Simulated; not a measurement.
# FGeH3OS: inputs that go wrong

Aim: try 4 inputs for FGeH3OS as typed, read how each ends, and find what has to change.

Computed with an electronic-structure code, Gaussian basis. Level: the settings change from run to run.

**1. The relaxed structure**

The geometry comes from an earlier relaxation with PBE0-D4 in a triple-zeta def2 set; it is a stationary point, not always the lowest conformer.

SMILES `[OH][GeH]([F])[SH]`, 7 atoms, charge 0, spin multiplicity 1.

Atoms are counted from 1 here; the program's logs count them from 0.

Bond lengths: O1–Ge2 1.757 Å, O1–H5 0.961 Å, Ge2–F3 1.732 Å, Ge2–S4 2.203 Å, Ge2–H6 1.526 Å, S4–H7 1.345 Å. Angles: Ge2–O1–H5 112.8°, O1–Ge2–F3 108.8°, O1–Ge2–S4 112.4°, O1–Ge2–H6 106.6°, F3–Ge2–S4 102.5°, F3–Ge2–H6 108.9°, S4–Ge2–H6 117.4°, Ge2–S4–H7 92.4°.

**2. Try 1**

The input, in.yaml:

```yaml
crystal:
  periodic: [false, false, false]
  atoms:
    - {symbol: O, position_ang: [-1.289487, 0.664279, 0.580561]}
    - {symbol: Ge, position_ang: [0.291797, -0.092554, 0.465439]}
    - {symbol: F, position_ang: [0.234985, -1.626831, 1.267323]}
    - {symbol: S, position_ang: [0.804296, -0.654462, -1.602451]}
    - {symbol: H, position_ang: [-1.959686, 0.207446, 0.064569]}
    - {symbol: H, position_ang: [1.265555, 0.816801, 1.208946]}
    - {symbol: H, position_ang: [0.713941, 0.617321, -2.030089]}
basis:
  gaussian: {orbitals: def2-mTZVP, final_grid: {core_spheres: 1, valence_spheres: 1, degree: 5}}
hamiltonian: {xc: {name: PBE}}
```

The run is started by

```sh
> dft run in.yaml --threads 2 --pin off --events-out ev --progress --plain --max-ram 4352MiB
```

The program printed:

```text
Functional definition: PBE
  name "PBE"
  cite "Perdew, Burke & Ernzerhof, Phys. Rev. Lett. 77, 3865 (1996) doi:10.1103/PhysRevLett.77.3865"
  parent pbe
  parameter kappa = 0.804
  parameter beta = 0.06672455060314922
  exchange = pbe_x(kappa = kappa, mu = beta*pi^2/3)
  correlation = pbe_c(beta = beta)
996 factors; their error is unknown
mean field evaluation 1: about -72144.2165 eV, gradient 7.7e1 eV
mean field evaluation 2: about -72086.0151 eV, gradient 1.8e2 eV
mean field evaluation 4: about -72152.1585 eV, gradient 2.0e1 eV
mean field evaluation 8: about -72152.8098 eV, gradient 1.2e-1 eV
mean field evaluation 16: about -72151.9553 eV, gradient 1.5e-1 eV
mean field -72151.95538520 eV, -2651.5354540542 hartree, gradient 4.8e-5 eV, S^2 0.000000; 0 other end points of the search recorded, 0 dependent functions left out
reference -72151.95554979 eV, -2651.5354601029 hartree; 34, 34 occupied and 76, 76 virtual orbitals, 996 factors
Total energy: -72151.95554979 eV, -2651.5354601029 hartree
```

Run time: 1.7 s. Hardware: 2 threads of Arm Neoverse V1, shared host.

What is wrong: The run converged, but a converged run isn't a right one. The integration grid is far too coarse. Its energy carries the error of the grid. Cure: drop final_grid and take the default grid.

**3. Try 2**

The input, in.yaml:

```yaml
crystal:
  periodic: [false, false, false]
  atoms:
    - {symbol: O, position_ang: [-1.289487, 0.664279, 0.580561]}
    - {symbol: Ge, position_ang: [0.291797, -0.092554, 0.465439]}
    - {symbol: F, position_ang: [0.234985, -1.626831, 1.267323]}
    - {symbol: S, position_ang: [0.804296, -0.654462, -1.602451]}
    - {symbol: H, position_ang: [-1.959686, 0.207446, 0.064569]}
    - {symbol: H, position_ang: [1.265555, 0.816801, 1.208946]}
    - {symbol: H, position_ang: [0.713941, 0.617321, -2.030089]}
basis:
  gaussian: {orbitals: def2-mTZVPP, final_grid: {core_spheres: 1, valence_spheres: 1, degree: 5}}
hamiltonian: {xc: {name: r2SCAN}}
```

The command is unchanged.

The program printed:

```text
Functional definition: r2SCAN
  name "r2SCAN"
  cite "Furness, Kaplan, Ning, Perdew & Sun, J. Phys. Chem. Lett. 11, 8208 (2020) doi:10.1021/acs.jpclett.0c02405"
  cite "Furness, Kaplan, Ning, Perdew & Sun, J. Phys. Chem. Lett. 11, 9248 (2020) doi:10.1021/acs.jpclett.0c03077"
  parent r2scan
  parameter k0 = 0.174
  parameter k1 = 0.065
  parameter a1 = 4.9479
  exchange = r2scan_x(k0 = k0, k1 = k1, a1 = a1)
  correlation = r2scan_c
1068 factors; their error is unknown
mean field evaluation 1: about -72161.1127 eV, gradient 6.9e1 eV
mean field evaluation 2: about -72129.2337 eV, gradient 1.5e2 eV
mean field evaluation 4: about -72167.8743 eV, gradient 1.2e1 eV
mean field evaluation 8: about -72168.1193 eV, gradient 6.2e-2 eV
mean field evaluation 16: about -72170.2882 eV, gradient 4.0e1 eV
mean field evaluation 32: about -72172.1000 eV, gradient 1.5e-1 eV
mean field evaluation 64: about -72172.0937 eV, gradient 2.0e-4 eV
mean field -72172.09374185 eV, -2652.2755250108 hartree, gradient 5.2e-5 eV, S^2 0.000000; 0 other end points of the search recorded, 0 dependent functions left out
reference -72172.09376225 eV, -2652.2755257605 hartree; 34, 34 occupied and 92, 92 virtual orbitals, 1068 factors
Total energy: -72172.09376225 eV, -2652.2755257605 hartree
```

It took 4.4 s on 2 threads of Arm Neoverse V1, shared host.

What is wrong: The run converged, but a converged run isn't a right one. The integration grid is far too coarse. Its energy carries the error of the grid. Fix: drop final_grid and take the default grid.

**4. Try 3**

The input, in.yaml:

```yaml
crystal:
  periodic: [false, false, false]
  atoms:
    - {symbol: O, position_ang: [-2.555673, 1.282792, 0.613976]}
    - {symbol: Ge, position_ang: [0.407547, -0.285911, 0.931900]}
    - {symbol: F, position_ang: [0.345848, -2.942159, 2.073207]}
    - {symbol: S, position_ang: [1.523778, -1.434803, -3.032375]}
    - {symbol: H, position_ang: [-3.909650, 0.106750, 0.358597]}
    - {symbol: H, position_ang: [2.174449, 1.366687, 2.234809]}
    - {symbol: H, position_ang: [1.459639, 1.176699, -3.796292]}
basis:
  gaussian: {orbitals: def2-SVP}
hamiltonian: {xc: {name: B3LYP}}
```

Launched as before.

The program printed:

```text
Functional definition: B3LYP
  name "B3LYP"
  cite "Stephens, Devlin, Chabalowski & Frisch, J. Phys. Chem. 98, 11623 (1994) doi:10.1021/j100096a001"
  cite "Becke, Phys. Rev. A 38, 3098 (1988) doi:10.1103/PhysRevA.38.3098"
  cite "Lee, Yang & Parr, Phys. Rev. B 37, 785 (1988) doi:10.1103/PhysRevB.37.785"
  cite "Vosko, Wilk & Nusair, Can. J. Phys. 58, 1200 (1980) doi:10.1139/p80-159"
  parameter a0 = 0.2
  parameter ax = 0.72
  parameter ac = 0.81
  exchange = (1 - a0 - ax)*slater_x + ax*b88_x + a0*exact_x
  correlation = (1 - ac)*vwn_rpa_c + ac*lyp_c
893 factors; integrals over basis functions are off by at most 1.0e-3 eV
mean field evaluation 1: about -72099.6600 eV, gradient 9.7e1 eV
mean field evaluation 2: about -71614.8870 eV, gradient 2.8e2 eV
mean field evaluation 4: about -71767.1965 eV, gradient 1.6e2 eV
mean field evaluation 8: about -72133.8857 eV, gradient 3.6e0 eV
mean field evaluation 16: about -72134.0126 eV, gradient 3.5e-3 eV
mean field evaluation 32: about -72130.8926 eV, gradient 2.4e1 eV
mean field evaluation 64: about -72133.9908 eV, gradient 5.4e-1 eV
mean field evaluation 96: about -72132.0781 eV, gradient 1.7e1 eV
mean field evaluation 128: about -72133.9887 eV, gradient 3.8e-1 eV
mean field evaluation 160: about -72133.9933 eV, gradient 1.0e0 eV
mean field -72134.01263927 eV, -2650.8760703035 hartree, gradient 2.3e-6 eV, S^2 0.000000; 10 other end points of the search recorded, 0 dependent functions left out
reference -72134.01297333 eV, -2650.8760825798 hartree; 34, 34 occupied and 59, 59 virtual orbitals, 893 factors
Total energy: -72134.01297333 eV, -2650.8760825798 hartree
```

Wall time 18 s (2 threads of Arm Neoverse V1, shared host).

What is wrong: The run converged, but a converged run isn't a right one. The coordinates are in bohr but typed as ångström. The shortest distance is 1.81 Å (O1–H5), against 0.96 Å in the relaxed molecule. Its energy is no property of the relaxed molecule. To mend it, take the coordinates from the file in ångström.

**5. Try 4**

The input, in.yaml:

```yaml
crystal:
  periodic: [false, false, false]
  atoms:
    - {symbol: O, position_ang: [-1.289487, 0.664279, 0.580561]}
    - {symbol: Ge, position_ang: [0.291797, -0.092554, 0.465439]}
    - {symbol: F, position_ang: [0.234985, -1.626831, 1.267323]}
    - {symbol: S, position_ang: [0.804296, -0.654462, -1.602451]}
    - {symbol: H, position_ang: [-1.959686, 0.207446, 0.064569]}
    - {symbol: H, position_ang: [1.265555, 0.816801, 1.208946]}
    - {symbol: H, position_ang: [0.713941, 0.617321, -2.030089]}
basis:
  gaussian: {orbitals: "6-31G*"}
hamiltonian: {xc: {name: PBE}}
correlation: {method: rpa}
md: {timestep: 0.5 fs, n_steps: 50, ensemble: nve, temperature: 300, initial_velocities: maxwell_boltzmann, seed: 704}
```

The command is unchanged.

The program printed:

```text
Error: forces are implemented only for Hartree–Fock and Kohn–Sham states of molecules, for MP2, coupled cluster and FCI on these and for active spaces without a correction or with SC-NEVPT2: ask for no forces
```

Wall time 0.05 s (2 threads of Arm Neoverse V1, shared host).

**Diagnosis.** The program refused the input. The last message tells what the program can't do with this input.

**6. How the tries ended**

| try | level | ended | cause | time |
| --- | --- | --- | --- | --- |
| 1 | PBE/def2-mTZVP | converged | the integration grid is far too coarse | 1.7 s |
| 2 | r2SCAN/def2-mTZVPP | converged | the integration grid is far too coarse | 4.4 s |
| 3 | B3LYP/def2-SVP | converged | the coordinates are in bohr but typed as ångström | 18 s |
| 4 | RPA/6-31G* | refused | see the message | 0.05 s |

In words: 3 converged, 1 refused. A refusal costs next to no computing time. The dangerous case is the input that converges on a wrong geometry, charge, spin, basis or grid: often only a look at the input shows it.
